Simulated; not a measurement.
**H2SeO (SMILES O[SeH]): functionals against CCSD(T) at one geometry**

How do the functionals fare away from a minimum? The structure is a structure displaced at random from a GFN2-xTB minimum.

Method: single points in def2-TZVPP; program: unnamed code, Gaussian basis.

Correlated methods freeze the cores. Filled d shells of the heavier atoms are correlated.

## Step 1: The system as given

SMILES `O[SeH]`, 4 atoms, charge 0, spin multiplicity 1.

Atoms are counted from 1 here; the program's logs count them from 0.

Bond lengths: O1–Se2 1.778 Å, O1–H3 1.001 Å, Se2–H4 1.426 Å. Angles: Se2–O1–H3 110.6°, O1–Se2–H4 97.5°.

Coordinates:

```mol
H2OSe
  3D, bonds by distance, orders not assigned

  4  3  0  0  0  0  0  0  0  0999 V2000
   -0.2815   -0.5392    0.7228 O   0  0
    0.4506    0.8988   -0.0233 Se  0  0
    0.2358   -1.3624    0.4828 H   0  0
   -0.3651    0.9369   -1.1921 H   0  0
  1  2  8  0
  1  3  8  0
  2  4  8  0
M  END
```

## Step 2: CCSD(T)/def2-TZVPP

Input file run/in.yaml:

```yaml
crystal:
  periodic: [false, false, false]
  atoms:
    - {symbol: O, position_ang: [-0.281500, -0.539200, 0.722800]}
    - {symbol: Se, position_ang: [0.450600, 0.898800, -0.023300]}
    - {symbol: H, position_ang: [0.235800, -1.362400, 0.482800]}
    - {symbol: H, position_ang: [-0.365100, 0.936900, -1.192100]}
basis:
  gaussian: {orbitals: def2-TZVPP}
correlation: {method: ccsd_t}
output: {forces: true}
```

No record of the launch command was kept for these runs.

The log of the run, shortened:

```text
Functional definition: HF
  name "HF"
  cite "Fock, Z. Phys. 61, 126 (1930) doi:10.1007/BF01340294"
  parent pbe
[...]
684 factors; integrals over basis functions are off by at most 9.3e-4 eV
[...]
mean field -67371.88576350 eV, -2475.8711355041 hartree, gradient 3.2e-6 eV, S^2 0.000000; 0 other end points of the search recorded, 0 dependent functions left out
10 core orbitals not correlated: weight in the atoms' cores, before any rotation towards them, 1.000 or more for the frozen orbitals, at most 0.000 for the correlated occupied ones
reference -67371.88576350 eV, -2475.8711355041 hartree; 12, 12 occupied and 85, 85 virtual orbitals, 684 factors
second order -14.20487909 eV of doubles, -0.00000000 eV of singles
cycle   1  -14.05500121 eV  change    1.5e-1 eV  update   8.1e-2
[...]
cycle  12  -14.48647989 eV  change    1.1e-6 eV  update   2.3e-6
perturbative correction -0.51921198 eV, -0.0190806884 hartree
[...]
Total energy: -67386.89145537 eV, -2476.4225845093 hartree
Atom 0 at    -0.281500    -0.539200     0.722800 Å, force     0.367243    -2.087790     0.068068 eV/Å
Atom 1 at     0.450600     0.898800    -0.023300 Å, force     1.023794     0.462331     0.553472 eV/Å
Atom 2 at     0.235800    -1.362400     0.482800 Å, force    -0.776260     1.666123     0.237196 eV/Å
Atom 3 at    -0.365100     0.936900    -1.192100 Å, force    -0.614777    -0.040664    -0.858737 eV/Å
Dipole moment:     0.152040    -0.143055    -0.244056 e Å
```

It took 15 s on 4 threads, shared host; peak memory 0.61 GiB.

## Step 3: PBE0-D4/def2-TZVPP

Edit run/in.yaml of step 2 so:

```diff
@@ -9,3 +9,3 @@
   gaussian: {orbitals: def2-TZVPP}
-correlation: {method: ccsd_t}
-output: {forces: true}
+hamiltonian: {xc: pbe0, dispersion: d4}
+output: {forces: true, orbitals: {seedname: orbitals}}
```

The log in run was not kept; the run's report gives a total energy of -67419.464152 eV.

It took 0.6 s on 4 threads, shared host; peak memory 0.16 GiB.

## Step 4: wB97M-V/def2-TZVPP

Edit run/in.yaml of step 3 so:

```diff
@@ -9,3 +9,3 @@
   gaussian: {orbitals: def2-TZVPP}
-hamiltonian: {xc: pbe0, dispersion: d4}
-output: {forces: true, orbitals: {seedname: orbitals}}
+hamiltonian: {xc: {name: wB97M-V}}
+output: {forces: true}
```

The log in run was not kept; the run's report gives a total energy of -67424.994277 eV.

It took 1.9 s on 4 threads, shared host; peak memory 0.21 GiB.

## Step 5: r2SCAN-D4/def2-TZVPP

Edit run/in.yaml of step 4 so:

```diff
@@ -9,3 +9,3 @@
   gaussian: {orbitals: def2-TZVPP}
-hamiltonian: {xc: {name: wB97M-V}}
+hamiltonian: {xc: r2scan, dispersion: d4}
 output: {forces: true}
```

The log in run was not kept; the run's report gives a total energy of -67428.017381 eV.

It took 1.1 s on 4 threads, shared host.

## Step 6: PBE-D4/def2-TZVPP

Edit run/in.yaml of step 5 so:

```diff
@@ -9,3 +9,3 @@
   gaussian: {orbitals: def2-TZVPP}
-hamiltonian: {xc: r2scan, dispersion: d4}
+hamiltonian: {xc: pbe, dispersion: d4}
 output: {forces: true}
```

The log in run was not kept; the run's report gives a total energy of -67417.490375 eV.

It took 0.5 s on 4 threads, shared host.

## Step 7: revPBE-D4/def2-TZVPP

Edit run/in.yaml of step 6 so:

```diff
@@ -9,3 +9,3 @@
   gaussian: {orbitals: def2-TZVPP}
-hamiltonian: {xc: pbe, dispersion: d4}
+hamiltonian: {xc: {name: revPBE}, dispersion: d4}
 output: {forces: true}
```

The log of the run, shortened:

```text
Functional definition: revPBE
  name "revPBE"
  cite "Zhang & Yang, Phys. Rev. Lett. 80, 890 (1998) doi:10.1103/PhysRevLett.80.890"
  cite "Perdew, Burke & Ernzerhof, Phys. Rev. Lett. 77, 3865 (1996) doi:10.1103/PhysRevLett.77.3865"
[...]
656 factors; their error is unknown
[...]
mean field -67423.39994252 eV, -2477.7642466656 hartree, gradient 4.4e-5 eV, S^2 0.000000; 0 other end points of the search recorded, 0 dependent functions left out
[...]
reference -67423.39997715 eV, -2477.7642479384 hartree; 22, 22 occupied and 85, 85 virtual orbitals, 656 factors
Total energy: -67423.54288259 eV, -2477.7694996164 hartree
Atom 0 at    -0.281500    -0.539200     0.722800 Å, force    -0.127865    -2.144436     0.456307 eV/Å
Atom 1 at     0.450600     0.898800    -0.023300 Å, force     1.541989     0.959354     0.707956 eV/Å
Atom 2 at     0.235800    -1.362400     0.482800 Å, force    -0.516057     1.187039     0.128903 eV/Å
Atom 3 at    -0.365100     0.936900    -1.192100 Å, force    -0.898067    -0.001957    -1.293167 eV/Å
Dipole moment:     0.139582    -0.162115    -0.217334 e Å
```

Wall time 0.5 s (4 threads, shared host).

## Step 8: HSE06-D4/def2-TZVPP

Edit run/in.yaml of step 7 so:

```diff
@@ -9,3 +9,3 @@
   gaussian: {orbitals: def2-TZVPP}
-hamiltonian: {xc: {name: revPBE}, dispersion: d4}
+hamiltonian: {xc: hse06, dispersion: d4}
 output: {forces: true}
```

The log of the run, shortened:

```text
Functional definition: HSE06
  name "HSE06"
  cite "Heyd, Scuseria & Ernzerhof, J. Chem. Phys. 118, 8207 (2003) doi:10.1063/1.1564060"
  cite "Krukau, Vydrov, Izmaylov & Scuseria, J. Chem. Phys. 125, 224106 (2006) doi:10.1063/1.2404663"
  cite "Heyd & Scuseria, J. Chem. Phys. 120, 7274 (2004) doi:10.1063/1.1668634"
  cite "Ernzerhof & Perdew, J. Chem. Phys. 109, 3313 (1998) doi:10.1063/1.476928"
[... 2 set-up lines as earlier in the session ...]
[...]
  # The whole range is PBE's own exchange, as in plane waves. The composition of these papers is wPBEh.
[...]
681 factors; their error is unknown
55 factors; integrals over basis functions are off by at most 5.9e-7 eV
[...]
mean field -67419.42093917 eV, -2477.6180209897 hartree, gradient 6.3e-5 eV, S^2 0.000000; 0 other end points of the search recorded, 0 dependent functions left out
[...]
reference -67419.42096681 eV, -2477.6180220055 hartree; 22, 22 occupied and 85, 85 virtual orbitals, 681 factors
Total energy: -67419.45284889 eV, -2477.6191936502 hartree
Atom 0 at    -0.281500    -0.539200     0.722800 Å, force     0.537435    -1.956924    -0.076871 eV/Å
Atom 1 at     0.450600     0.898800    -0.023300 Å, force     1.016594     0.304707     0.794147 eV/Å
Atom 2 at     0.235800    -1.362400     0.482800 Å, force    -0.839148     1.684907     0.283710 eV/Å
Atom 3 at    -0.365100     0.936900    -1.192100 Å, force    -0.714881    -0.032690    -1.000985 eV/Å
Dipole moment:     0.147702    -0.154894    -0.241097 e Å
```

Run time: 0.7 s. Hardware: 4 threads, shared host; peak memory 0.16 GiB.

## Step 9: Side by side

```tsv
method	RMS force component (eV/Å)	RMS error against CCSD(T) (eV/Å)	angle to CCSD(T) forces (°)	dipole (D)
CCSD(T)	0.941	reference	reference	1.54
PBE0-D4	0.961	0.125	7.5	1.55
wB97M-V	0.939	0.080	4.9	1.56
r2SCAN-D4	0.949	0.084	5.1	1.53
PBE-D4	0.990	0.313	18.4	1.49
revPBE-D4	1.033	0.356	20.1	1.46
HSE06-D4	0.958	0.125	7.5	1.55
```

Energy less the free neutral atoms in their ground states at the same level (atoms from separate runs):

Differences are taken before rounding.

```tsv
method	rung	energy less atoms (kJ/mol)	from CCSD(T) (kJ/mol)
PBE-D4	GGA	-1085.1	-66.2
revPBE-D4	GGA	-1046.1	-27.2
r2SCAN-D4	meta-GGA	-1050.8	-31.8
PBE0-D4	hybrid	-1034.1	-15.2
HSE06-D4	screened hybrid	-1035.0	-16.1
wB97M-V	range-separated hybrid	-1048.9	-30.0
Hartree-Fock	wavefunction	-600.5	+418.5
MP2	wavefunction	-1038.7	-19.8
CCSD	wavefunction	-993.0	+25.9
CCSD(T)	wavefunction	-1018.9	0
```

Cost and force error (times from a shared host):

```tsv
method	time	RMS force error (eV/Å)
CCSD(T)	15 s	0
PBE0-D4	0.6 s	0.125
wB97M-V	1.9 s	0.080
r2SCAN-D4	1.1 s	0.084
PBE-D4	0.5 s	0.313
revPBE-D4	0.5 s	0.356
HSE06-D4	0.7 s	0.125
```

## Step 10: Results

| quantity | value |
| --- | --- |
| energy less free atoms, CCSD(T)/def2-TZVPP | -1018.9 kJ/mol |
| RMS force component | 0.939 to 1.033 eV/Å over the methods |
| RMS force error | PBE0-D4 0.125, wB97M-V 0.080, r2SCAN-D4 0.084, PBE-D4 0.313, revPBE-D4 0.356, HSE06-D4 0.125 eV/Å |
| HOMO and LUMO, PBE0-D4 | -6.78 and -1.12 eV |
| T1 diagnostic | 0.010 |

In words: Against CCSD(T) the functionals' energies less atoms differ by -66.2 to -15.2 kJ/mol, PBE-D4 by -66.2 kJ/mol. A larger basis would deepen the CCSD(T) value, while the functionals are nearly converged already, so the order here is not reliable. The forces of wB97M-V come nearest to CCSD(T), those of revPBE-D4 are farthest. Frozen-core CCSD(T) forces in triple zeta carry basis errors of their own, and this is one geometry, so small gaps rank nothing.
